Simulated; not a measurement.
# Ag5Pb2O6 (P-31m): from the first guess to the electronic structure, part 2 of 4

Aim: bring Ag5Pb2O6 (P-31m) to zero pressure, then compute its bands, density of states and charges.

DFT r²SCAN, scalar-relativistic, plane waves, PAW (the target; the first runs use scalar-relativistic PBE). Earlier steps stand in the parts before.

**3. First run at r²SCAN**

Contents of input.yaml:

```yaml
crystal:
  lattice:
    - [6.0506711205, 0.0, 0.0]
    - [-3.0253355602, 5.2400349003, 0.0]
    - [0.0, 0.0, 6.5005948265]
  atoms:
    - { symbol: Ag, position: [0.0, 0.0, 0.2291544027] }
    - { symbol: Ag, position: [0.0, 0.0, 0.7708455973] }
    - { symbol: Ag, position: [0.5, 0.0, 0.0] }
    - { symbol: Ag, position: [0.0, 0.5, 0.0] }
    - { symbol: Ag, position: [0.5, 0.5, 0.0] }
    - { symbol: Pb, position: [0.6666666667, 0.3333333333, 0.5] }
    - { symbol: Pb, position: [0.3333333333, 0.6666666667, 0.5] }
    - { symbol: O, position: [0.6237931221, 0.0, 0.6930777982] }
    - { symbol: O, position: [0.0, 0.6237931221, 0.6930777982] }
    - { symbol: O, position: [0.3762068779, 0.3762068779, 0.6930777982] }
    - { symbol: O, position: [0.0, 0.3762068779, 0.3069222018] }
    - { symbol: O, position: [0.3762068779, 0.0, 0.3069222018] }
    - { symbol: O, position: [0.6237931221, 0.6237931221, 0.3069222018] }
basis:
  ecutwfc: 500
  ecutrho_ratio: 4
kpoints:
  mp_grid: { grid: [6, 6, 6] }
hamiltonian:
  xc: r2scan
scf:
  occupations: { method: gaussian, width: 0.05 }
output:
  forces: true
  stress: true
  eigenvalues: true
relax:
  f_tol: 0.02
  max_steps: 40
  cell: { stress_tol: 0.2, fix: [volume] }
```

Started as:

```
> dft run input.yaml --threads 4 --pin off --max-ram 10240MiB --backend cpu --events-out ev --progress --plain --runs-dir out
```

Standard output:

```text
Warning: RAYON_NUM_THREADS=4 ignored (pool sized by the plan → 4); use --threads N
Engine: dft, aarch64-unknown-linux-gnu
Pseudopotentials: kind: paw
Pseudopotential: Ag, paw, valence charge 19, recommended cutoff 500 eV (meta_gga), Ag.paw
Pseudopotential: Pb, paw, valence charge 14, recommended cutoff 500 eV (meta_gga), Pb.paw
Pseudopotential: O, paw, valence charge 6, recommended cutoff 500 eV (meta_gga), O.paw
Functional definition: r2SCAN
  parameter k0 = 0.174
  parameter k1 = 0.065
  parameter a1 = 4.9479
  exchange = r2scan_x(k0 = k0, k1 = k1, a1 = a1)
  correlation = r2scan_c
Crystal: 13 atoms, lattice volume = 206.106 Å³
Basis set: ecut = 500 eV, 5195 PW (Γ), exchange–correlation on 180×180×192 points (64 copies of the dense FFT grid, shifted against one another)
Bands: 96, of which v1, the nominal top of the filled ones, is band 80 counted from 1 (79 counted from 0)
Symmetry: 12 space group operations
Space group: P-31m (ITA 162), of the structure as read, at distance tolerance 5.9e-5 Å
k-points: 34 of 216
Non-local potential: Ag, projectors of the file, l = 0: 3, l = 1: 2, l = 2: 2, l = 3: 1
Non-local potential: Pb, projectors of the file, l = 0: 2, l = 1: 2, l = 2: 2, l = 3: 2
Non-local potential: O, projectors of the file, l = 0: 2, l = 1: 2, l = 2: 1
PAW form: soft (Blöchl's): semilocal exchange-correlation on the pseudo side does not see the compensation charge
PAW frozen core: Ag, regenerated for the run's functional (the file was generated under x = pbe(κ = 0.804, μ = 0.2195149727645171), c = pbe(β = 0.06672455060314922))
PAW frozen core: Pb, regenerated for the run's functional (the file was generated under x = pbe(κ = 0.804, μ = 0.2195149727645171), c = pbe(β = 0.06672455060314922))
PAW frozen core: O, regenerated for the run's functional (the file was generated under x = pbe(κ = 0.804, μ = 0.2195149727645171), c = pbe(β = 0.06672455060314922))
PAW one-centre angular grid: Ag, 590 points (default); XC on 160 Gauss nodes
PAW one-centre angular grid: Pb, 590 points (default); XC on 160 Gauss nodes
PAW one-centre angular grid: O, 302 points (default); XC on 160 Gauss nodes
Initial density: superposition of atomic densities (neutral atoms: chi_scale 0, normalization atom), corrected by the library's trained network
Initial wavefunctions: pseudopotential atomic-orbital guess
Functional: x = r2scan, c = r2scan; τ floored in thin density (d = 2e-4 eV/Å³)
SCF iter   1: F=—  HF=-65264.576663 eV  |F-HF|=—  |Δ(HF+E_count)|=         —  Δρ=1.06e-2  dr2=2.02e-1  dr2_τ=2.23e-1  ethr=1.77e-3  ⟨swp⟩=6.0  Hψ=12191  notcnv=0  defer=1
preconditioner: auto → LDOS  [metal: Δε(μ)=0.048 eV  Ē_g=13.074 eV  σ=0.050 eV  W_gap=0.43  n_scr=70 (ndim 8)  ℏωp=28.2 eV  f_vac=0.027  D(μ)=2.39/eV (n_scr^D=8)  β→1.0]
SCF iter   2: F=—  HF=-65264.694254 eV  |F-HF|=—  |Δ(HF+E_count)|=   1.18e-1  Δρ=9.38e-3  dr2=1.83e-1  dr2_τ=7.30e-3  ethr=1.27e-4  ⟨swp⟩=2.9  Hψ=6643  notcnv=0  defer=354
SCF iter   3: F=—  HF=-65264.640156 eV  |F-HF|=—  |Δ(HF+E_count)|=   5.41e-2  Δρ=2.56e-3  dr2=1.36e-2  dr2_τ=6.26e-4  ethr=1.15e-4  ⟨swp⟩=2.0  Hψ=5636  notcnv=0  defer=354
SCF iter   4: F=—  HF=-65264.636667 eV  |F-HF|=—  |Δ(HF+E_count)|=   3.49e-3  Δρ=6.53e-4  dr2=4.56e-4  dr2_τ=3.18e-5  ethr=8.54e-6  ⟨swp⟩=2.0  Hψ=4319  notcnv=0  defer=354
SCF iter   5: F=—  HF=-65264.636662 eV  |F-HF|=—  |Δ(HF+E_count)|=   4.73e-6  Δρ=1.45e-4  dr2=2.61e-5  dr2_τ=1.15e-6  ethr=2.87e-7  ⟨swp⟩=2.4  Hψ=4948  notcnv=0  defer=354
SCF iter   6: F=—  HF=-65264.636639 eV  |F-HF|=—  |Δ(HF+E_count)|=   2.24e-5  Δρ=3.89e-5  dr2=2.48e-6  dr2_τ=2.11e-7  ethr=1.64e-8  ⟨swp⟩=2.0  Hψ=4854  notcnv=0  defer=354
SCF iter   7: F=—  HF=-65264.636639 eV  |F-HF|=—  |Δ(HF+E_count)|=   3.52e-7  Δρ=1.74e-5  dr2=6.01e-7  dr2_τ=4.88e-8  ethr=1.56e-9  ⟨swp⟩=2.0  Hψ=5434  notcnv=0  defer=354
SCF iter   8: F=-65264.636639 eV  HF=-65264.636639 eV  |F-HF|=7.86e-10  |Δ(HF+E_count)|=   1.57e-7  Δρ=2.47e-6  dr2=5.81e-9  dr2_τ=1.03e-9  ethr=6.29e-11  ⟨swp⟩=9.7  Hψ=18064  notcnv=0
SCF 1 converged in 8 iterations: F = -65264.636639 eV  dr2 = 5.81e-9
relax step   1: F+E_penalty+E_count = -65264.63663898 eV  Δ(F+E_penalty+E_count) = +0.000e0 eV  max|allowed force component| = 1.271e-1 eV/Å  Δτ_max = 0.0000 Å  P = -3.910 GPa  Ω = 206.106 Å³  fix = [volume]  reactions: volume -3.910 GPa  (8 SCF iters, dr2 threshold 1.00e-7 eV, accepted)
Basis set: ecut = 500 eV, 5207 PW (Γ), exchange–correlation on 180×180×192 points (64 copies of the dense FFT grid, shifted against one another)
Initial density: handed on by an earlier stage of this run
Initial wavefunctions: those handed on with the density
iter 1 solved again at ethr=2.31e-5 eV; its pass at ethr=3.10e-3 eV (dr2=3.68e-2 eV) is discarded
SCF iter   1: F=—  HF=-65264.431769 eV  |F-HF|=—  |Δ(HF+E_count)|=         —  Δρ=3.81e-3  dr2=3.90e-2  dr2_τ=5.06e-1  ethr=2.31e-5  ⟨swp⟩=3.1  Hψ=13022  notcnv=0
preconditioner: auto → LDOS  [metal: Δε(μ)=0.043 eV  Ē_g=13.022 eV  σ=0.050 eV  W_gap=0.41  n_scr=70 (ndim 8)  ℏωp=28.2 eV  f_vac=0.020  D(μ)=2.38/eV (n_scr^D=8)  β→1.0]
SCF iter   2: F=—  HF=-65264.672555 eV  |F-HF|=—  |Δ(HF+E_count)|=   2.41e-1  Δρ=4.23e-3  dr2=8.23e-2  dr2_τ=1.93e-3  ethr=2.31e-5  ⟨swp⟩=3.1  Hψ=7253  notcnv=0
SCF iter   3: F=—  HF=-65264.650940 eV  |F-HF|=—  |Δ(HF+E_count)|=   2.16e-2  Δρ=1.42e-3  dr2=9.25e-3  dr2_τ=1.05e-4  ethr=2.31e-5  ⟨swp⟩=2.0  Hψ=5030  notcnv=0
SCF iter   4: F=—  HF=-65264.648874 eV  |F-HF|=—  |Δ(HF+E_count)|=   2.07e-3  Δρ=3.87e-4  dr2=3.34e-4  dr2_τ=1.34e-5  ethr=5.82e-6  ⟨swp⟩=2.0  Hψ=4235  notcnv=0
SCF iter   5: F=—  HF=-65264.648800 eV  |F-HF|=—  |Δ(HF+E_count)|=   7.40e-5  Δρ=2.43e-4  dr2=7.87e-5  dr2_τ=6.90e-6  ethr=2.10e-7  ⟨swp⟩=2.0  Hψ=5865  notcnv=0
SCF iter   6: F=—  HF=-65264.648777 eV  |F-HF|=—  |Δ(HF+E_count)|=   2.22e-5  Δρ=6.84e-5  dr2=9.67e-6  dr2_τ=1.36e-7  ethr=4.95e-8  ⟨swp⟩=2.0  Hψ=5478  notcnv=0
SCF iter   7: F=-65264.648774 eV  HF=-65264.648775 eV  |F-HF|=4.46e-7  |Δ(HF+E_count)|=   2.62e-6  Δρ=1.78e-5  dr2=5.32e-7  dr2_τ=3.35e-8  ethr=6.35e-10  ⟨swp⟩=5.1  Hψ=15682  notcnv=0
SCF 2 converged in 7 iterations: F = -65264.648774 eV  dr2 = 5.32e-7
relax step   2: F+E_penalty+E_count = -65264.64877436 eV  Δ(F+E_penalty+E_count) = -1.214e-2 eV  max|allowed force component| = 1.904e-2 eV/Å  Δτ_max = 0.0387 Å  P = -3.639 GPa  Ω = 206.106 Å³  energy of the carried Pulay correction = +3.050e-17 eV  fix = [volume]  reactions: volume -3.639 GPa  (7 SCF iters, dr2 threshold 1.01e-6 eV, accepted)
iter 1 solved again at ethr=7.92e-7 eV; its pass at ethr=3.10e-3 eV (dr2=1.26e-3 eV) is discarded
SCF iter   1: F=—  HF=-65264.644353 eV  |F-HF|=—  |Δ(HF+E_count)|=         —  Δρ=1.03e-3  dr2=1.35e-3  dr2_τ=2.03e-2  ethr=7.92e-7  ⟨swp⟩=2.9  Hψ=13498  notcnv=0
preconditioner: auto → LDOS  [metal: Δε(μ)=0.050 eV  Ē_g=13.019 eV  σ=0.050 eV  W_gap=0.43  n_scr=70 (ndim 8)  ℏωp=28.2 eV  f_vac=0.020  D(μ)=2.24/eV (n_scr^D=8)  β→1.0]
SCF iter   2: F=—  HF=-65264.650465 eV  |F-HF|=—  |Δ(HF+E_count)|=   6.11e-3  Δρ=7.26e-4  dr2=1.90e-3  dr2_τ=6.27e-5  ethr=7.92e-7  ⟨swp⟩=2.0  Hψ=6038  notcnv=0
SCF iter   3: F=—  HF=-65264.649943 eV  |F-HF|=—  |Δ(HF+E_count)|=   5.22e-4  Δρ=1.50e-4  dr2=2.62e-5  dr2_τ=3.02e-6  ethr=7.92e-7  ⟨swp⟩=2.0  Hψ=5491  notcnv=0
SCF iter   4: F=—  HF=-65264.649918 eV  |F-HF|=—  |Δ(HF+E_count)|=   2.48e-5  Δρ=6.00e-5  dr2=6.05e-6  dr2_τ=5.03e-7  ethr=1.65e-8  ⟨swp⟩=2.0  Hψ=5861  notcnv=0
SCF iter   5: F=—  HF=-65264.649917 eV  |F-HF|=—  |Δ(HF+E_count)|=   6.50e-7  Δρ=2.24e-5  dr2=8.14e-7  dr2_τ=8.02e-8  ethr=3.80e-9  ⟨swp⟩=2.0  Hψ=5847  notcnv=0
SCF iter   6: F=-65264.649917 eV  HF=-65264.649917 eV  |F-HF|=4.48e-9  |Δ(HF+E_count)|=   2.01e-7  Δρ=4.28e-6  dr2=1.78e-8  dr2_τ=1.70e-9  ethr=7.83e-11  ⟨swp⟩=4.3  Hψ=16092  notcnv=0
SCF 3 converged in 6 iterations: F = -65264.649917 eV  dr2 = 1.78e-8
relax step   3: F+E_penalty+E_count = -65264.64991682 eV  Δ(F+E_penalty+E_count) = -1.142e-3 eV  max|allowed force component| = 5.942e-3 eV/Å  Δτ_max = 0.0073 Å  P = -3.647 GPa  Ω = 206.106 Å³  energy of the carried Pulay correction = +1.586e-15 eV  fix = [volume]  reactions: volume -3.647 GPa  (6 SCF iters, dr2 threshold 1.25e-7 eV, accepted)
Initial wavefunctions: pseudopotential atomic-orbital guess (no wavefunctions were taken with the density)
iter 1 solved again at ethr=4.89e-8 eV; its pass at ethr=3.10e-3 eV (dr2=7.77e-5 eV) is discarded
SCF iter   1: F=—  HF=-65264.649949 eV  |F-HF|=—  |Δ(HF+E_count)|=         —  Δρ=4.94e-6  dr2=1.93e-8  dr2_τ=1.09e-8  ethr=4.89e-8  ⟨swp⟩=4.0  Hψ=21605  notcnv=0
preconditioner: auto → LDOS  [metal: Δε(μ)=0.051 eV  Ē_g=13.019 eV  σ=0.050 eV  W_gap=0.44  n_scr=70 (ndim 8)  ℏωp=28.2 eV  f_vac=0.020  D(μ)=2.22/eV (n_scr^D=8)  β→1.0]
SCF iter   2: F=—  HF=-65264.649926 eV  |F-HF|=—  |Δ(HF+E_count)|=   2.29e-5  Δρ=2.91e-6  dr2=1.69e-8  dr2_τ=8.93e-10  ethr=1.22e-11  ⟨swp⟩=3.2  Hψ=7481  notcnv=0
SCF iter   3: F=-65264.649926 eV  HF=-65264.649926 eV  |F-HF|=9.60e-10  |Δ(HF+E_count)|=   4.29e-9  Δρ=8.71e-7  dr2=1.24e-9  dr2_τ=1.15e-10  ethr=1.31e-12  ⟨swp⟩=5.2  Hψ=15531  notcnv=0
SCF 4 converged in 3 iterations: F = -65264.649926 eV  dr2 = 1.24e-9
relax step   4: F+E_penalty+E_count = -65264.64992613 eV  Δ(F+E_penalty+E_count) = -9.302e-6 eV  max|allowed force component| = 5.921e-3 eV/Å  Δτ_max = 0.0000 Å  P = -3.647 GPa  Ω = 206.106 Å³  fix = [volume]  reactions: volume -3.647 GPa  stress off target by 1.90e-2 GPa on what of the cell is left free  SCF on the basis re-selected at this cell (its energy is not comparable with the rows above)  (3 SCF iters)
basis re-selected at this cell: Δ(F+E_penalty+E_count) = -9.302e-6 eV, ΔP = -0.000 GPa vs the last step (what re-selecting the basis moved, of the pressure what is left beyond the Pulay correction that the steps carried, after the strain that the cell walked since its last selection, with what the two solves' SCF thresholds leave and, on support functions, any second-order correction that the steps lacked; it is no measure of the basis error at this ecutwfc). This SCF's stress stands 1.90e-2 GPa from its target on what of the cell is left free (relax.cell.stress_tol is 2.00e-1 GPa) and its largest allowed force component is 5.92e-3 eV/Å (relax.f_tol is 2.00e-2 eV/Å): within both
SCF converged after 3 iterations
Free energy (F): -65264.649926 eV
Harris-Foulkes:  -65264.649926 eV  (|F-HF|=9.60e-10)
Internal energy: -65264.647156 eV  (E = F + TS)
E sigma→0 (E₀):  -65264.648541 eV
Entropy (-TS):   -0.002770 eV (-0.213 meV/atom)
Fermi energy:    11.083539 eV
--- Per-component energies (eV) ---
  E_band       = -1797.115593
  E_kinetic    = 4261.428026
  E_local      = -17592.820565  (includes V_loc(G=0)·N_el)
  E_nonlocal   = 1413.723852
  E_hartree    = 7630.157775
  E_xc         = -1730.687277
  E_vxc        = -2212.795728  (∫ρ·V_xc dr)
  E_paw        = -41462.865869  (= ΣΔE_a)
  E_vpaw       = -3081.610912  (= ΣTr[D̂ρ^β])
  E_aug_tail   = 0.006005  (compensation charges beyond the density's cutoff)
  E_vtau       = 154.637198  (kinetic-family band-sum trace: ∫τ·v_τ [+ j·A + Jᵃ·Aᵃ] dr)
  E_ewald      = -17782.781908
  E_core_change = -0.807194  (= ΣΔE_core)
  E_smearing   = -0.002770  (= −TS)
  E_closure    = 0.000000  (closes the sum)
  Σ components = -65264.649926   (vs F -65264.649926, Δ=0.00e0)
--- Forces (eV/Å), atoms counted from 1 ---
  atom   1  Ag     0.00000000     0.00000000    -0.00592137
  atom   2  Ag    -0.00000000    -0.00000000     0.00592137
  atom   3  Ag    -0.00000000    -0.00000000     0.00000000
  atom   4  Ag    -0.00000000     0.00000000     0.00000000
  atom   5  Ag     0.00000000     0.00000000    -0.00000000
  atom   6  Pb     0.00000000     0.00000000     0.00000000
  atom   7  Pb    -0.00000000    -0.00000000    -0.00000000
  atom   8  O     -0.00266007     0.00000000    -0.00506584
  atom   9  O      0.00133003    -0.00230368    -0.00506584
  atom  10  O      0.00133003     0.00230368    -0.00506584
  atom  11  O     -0.00133003     0.00230368     0.00506584
  atom  12  O      0.00266007    -0.00000000     0.00506584
  atom  13  O     -0.00133003    -0.00230368     0.00506584
  max |Σ_I F_I| component: 1.39e-17 eV/Å
--- Stress (GPa, compression-positive) ---
       -3.637625      -0.000000       0.000000
       -0.000000      -3.637625      -0.000000
        0.000000      -0.000000      -3.666144
  P = ⅓ Tr σ = -3.6471 GPa (-36.471 kbar)
--- Band table (eV; the first three rows and the last of 34) ---
  k-point 0: bands = ["-82.9710", "-82.9665", "-82.9665", "-82.2710", "-82.2695", "-45.6608", "-45.6227", "-45.6227", "-45.6056", "-45.5961", "-45.5961", "-45.5709", "-45.5709", "-45.5644", "-45.0305", "-45.0043", "-44.8866", "-44.8866", "-44.8846", "-44.8846", "-9.1699", "-8.8385", "-8.8385", "-8.7231", "-8.7231", "-8.2962", "-6.2745", "-6.2134", "-6.2134", "-6.1755", "-6.1755", "-6.1456", "-5.9407", "-5.9407", "-5.2665", "-5.2665", "1.9755", "2.7226", "4.7534", "4.7534", "4.8437", "5.4810", "5.7661", "5.7822", "5.7822", "6.0272", "6.0272", "6.0524", "6.0524", "6.7135", "6.7345", "6.7590", "6.7590", "6.8854", "6.8854", "7.2369", "7.2369", "7.2973", "7.3287", "7.3287", "7.4346", "7.4985", "7.5417", "7.5417", "7.6502", "7.8252", "7.8252", "8.1175", "8.2740", "8.2740", "8.3777", "8.3777", "8.8123", "8.9371", "8.9371", "9.1103", "9.4977", "9.4977", "9.8478", "9.8478", "11.9204", "13.4455", "13.8099", "14.2363", "15.3818", "15.3818", "15.5427", "15.7521", "16.6856", "16.6856", "17.8582", "18.3233", "18.3233", "18.9309", "18.9309", "19.3063"]
  k-point 1: bands = ["-82.9710", "-82.9665", "-82.9665", "-82.2709", "-82.2696", "-45.6608", "-45.6227", "-45.6227", "-45.6056", "-45.5961", "-45.5961", "-45.5709", "-45.5709", "-45.5644", "-45.0295", "-45.0053", "-44.8865", "-44.8865", "-44.8847", "-44.8847", "-9.1479", "-8.8647", "-8.8647", "-8.6943", "-8.6943", "-8.3254", "-6.2733", "-6.2134", "-6.2134", "-6.1756", "-6.1756", "-6.1457", "-5.9345", "-5.9345", "-5.2787", "-5.2787", "1.9525", "2.8162", "4.8420", "4.8420", "4.9805", "5.5042", "5.5918", "5.5918", "5.7654", "5.9071", "5.9071", "6.3548", "6.4163", "6.4163", "6.7256", "6.7256", "6.8100", "6.8449", "6.8449", "7.1314", "7.1314", "7.2658", "7.3360", "7.3360", "7.3476", "7.4420", "7.5847", "7.5847", "7.6429", "7.7861", "7.7861", "8.0468", "8.0468", "8.1014", "8.5898", "8.5898", "8.7305", "9.0154", "9.0154", "9.3997", "9.4853", "9.4853", "9.8577", "9.8577", "12.1166", "13.0224", "14.1630", "14.1670", "15.3133", "15.3133", "15.5830", "15.7288", "16.7213", "16.7213", "18.2633", "18.2633", "18.2692", "18.7838", "18.7838", "19.4337"]
  k-point 2: bands = ["-82.9710", "-82.9665", "-82.9665", "-82.2708", "-82.2697", "-45.6608", "-45.6227", "-45.6227", "-45.6056", "-45.5961", "-45.5961", "-45.5709", "-45.5709", "-45.5644", "-45.0273", "-45.0075", "-44.8864", "-44.8864", "-44.8848", "-44.8848", "-9.0987", "-8.9001", "-8.9001", "-8.6537", "-8.6537", "-8.3888", "-6.2710", "-6.2132", "-6.2132", "-6.1757", "-6.1757", "-6.1459", "-5.9212", "-5.9212", "-5.3039", "-5.3039", "1.9091", "3.0322", "5.0287", "5.0287", "5.3264", "5.4639", "5.4639", "5.5265", "5.7623", "5.8753", "5.8785", "5.8785", "6.3347", "6.3347", "6.7385", "6.7385", "6.8207", "6.8207", "6.8634", "6.9576", "7.0955", "7.1734", "7.1734", "7.3348", "7.3348", "7.3818", "7.6524", "7.6524", "7.7493", "7.7576", "7.7576", "7.9610", "7.9610", "8.0882", "8.5458", "8.5458", "8.6194", "9.1341", "9.1341", "9.4605", "9.4605", "9.9009", "9.9469", "9.9469", "12.5224", "12.5367", "13.9898", "14.4188", "15.1809", "15.1809", "15.4827", "16.0559", "16.8143", "16.8143", "18.0393", "18.0393", "18.6247", "18.6247", "19.0109", "19.7538"]
  k-point 33: bands = ["-82.9688", "-82.9688", "-82.9665", "-82.2709", "-82.2696", "-45.6336", "-45.6336", "-45.6123", "-45.6063", "-45.6063", "-45.6024", "-45.5751", "-45.5704", "-45.5704", "-45.0295", "-45.0053", "-44.8866", "-44.8866", "-44.8846", "-44.8846", "-9.0995", "-8.9397", "-8.9397", "-8.5682", "-8.5682", "-8.3970", "-6.3068", "-6.2471", "-6.2389", "-6.2389", "-6.1412", "-6.1412", "-6.0888", "-5.6373", "-5.6373", "-5.0807", "2.4305", "2.4305", "4.9328", "4.9328", "5.0120", "5.5310", "5.5310", "5.6806", "6.0406", "6.0406", "6.0606", "6.1976", "6.4625", "6.4625", "6.4860", "6.5869", "6.5869", "6.7061", "6.7061", "6.7901", "7.0009", "7.2760", "7.2760", "7.4618", "7.4618", "7.5781", "7.6011", "7.6298", "7.6298", "7.8056", "8.0416", "8.0416", "8.2127", "8.2127", "8.4281", "8.4281", "8.6675", "8.9174", "9.0233", "9.0233", "9.4669", "9.4669", "9.7357", "11.7241", "11.7241", "11.8225", "13.1619", "13.1619", "14.7990", "16.7746", "16.7746", "16.8260", "17.3141", "17.3141", "17.4115", "18.2076", "18.2076", "19.3083", "19.8727", "19.8727"]
--- Relaxed structure (3 steps of the walk, 3 accepted, 1 SCFs on fresh bases) ---
  F+E_penalty+E_count = -65264.64992613 eV   max|allowed force component| = 5.921e-3 eV/Å   (the final SCF, on the basis selected at the relaxed cell)
  cell:  # Å, volume = 206.1061 Å³
    - [6.048684713027911, -2.8858163253757544e-11, -5.383207935604909e-20]
    - [-3.024342356488964, 5.238314620979187, -3.6767993969644566e-20]
    - [-5.783499542360877e-20, -7.900407297585507e-20, 6.504865159990423]
  atoms:
    - { symbol: Ag, position: [-2.924453296280226e-19, -2.5373017809720055e-19, 0.23579044751088485] }
    - { symbol: Ag, position: [3.985108805150686e-19, 3.5559229918774276e-19, 0.7642095524891153] }
    - { symbol: Ag, position: [0.49999999999999994, 5.09310600668481e-20, 4.105478681392526e-20] }
    - { symbol: Ag, position: [2.7755575615628914e-17, 0.49999999999999994, 4.105478681392516e-20] }
    - { symbol: Ag, position: [0.5, 0.5, 4.1054786813925235e-20] }
    - { symbol: Pb, position: [0.6666666666666667, 0.3333333333333333, 0.5000000000000001] }
    - { symbol: Pb, position: [0.33333333333333337, 0.6666666666666667, 0.5000000000000001] }
    - { symbol: O, position: [0.6202445789745612, -1.1943711377754925e-19, 0.691563814429266] }
    - { symbol: O, position: [1.110341299770038e-16, 0.6202445789745613, 0.691563814429266] }
    - { symbol: O, position: [0.37975542102543863, 0.3797554210254387, 0.691563814429266] }
    - { symbol: O, position: [5.275049644570675e-21, 0.37975542102543863, 0.30843618557073427] }
    - { symbol: O, position: [0.37975542102543863, 2.2129923367789954e-19, 0.30843618557073427] }
    - { symbol: O, position: [0.6202445789745614, 0.6202445789745615, 0.30843618557073427] }
```

Run time: 88 s. Hardware: 4 threads of Arm Neoverse V1, shared host; peak memory 1.6 GiB.

The steps of the relaxation:

| step | energy from step 1 (meV/atom) | largest force component (eV/Å) | pressure (GPa) | volume (Å³/atom) |
| --- | --- | --- | --- | --- |
| 1 | 0.0 | 0.127 | -3.91 | 15.854 |
| 2 | -0.9 | 0.019 | -3.64 | 15.854 |
| 3 | -1.0 | 0.006 | -3.65 | 15.854 |
| 4 | -1.0 | 0.006 | -3.65 | 15.854 |

Step 1 is the start. Step 4 repeats the geometry before it on a plane-wave basis chosen anew for the final cell, which leaves the energy as it was. The run keeps the 12 symmetry operations that it found, so it can't reach a distortion that breaks them.

This gives: volume 15.854 Å³/atom, pressure -3.65 GPa, a metal on this mesh.

[end of part 2 of 4]
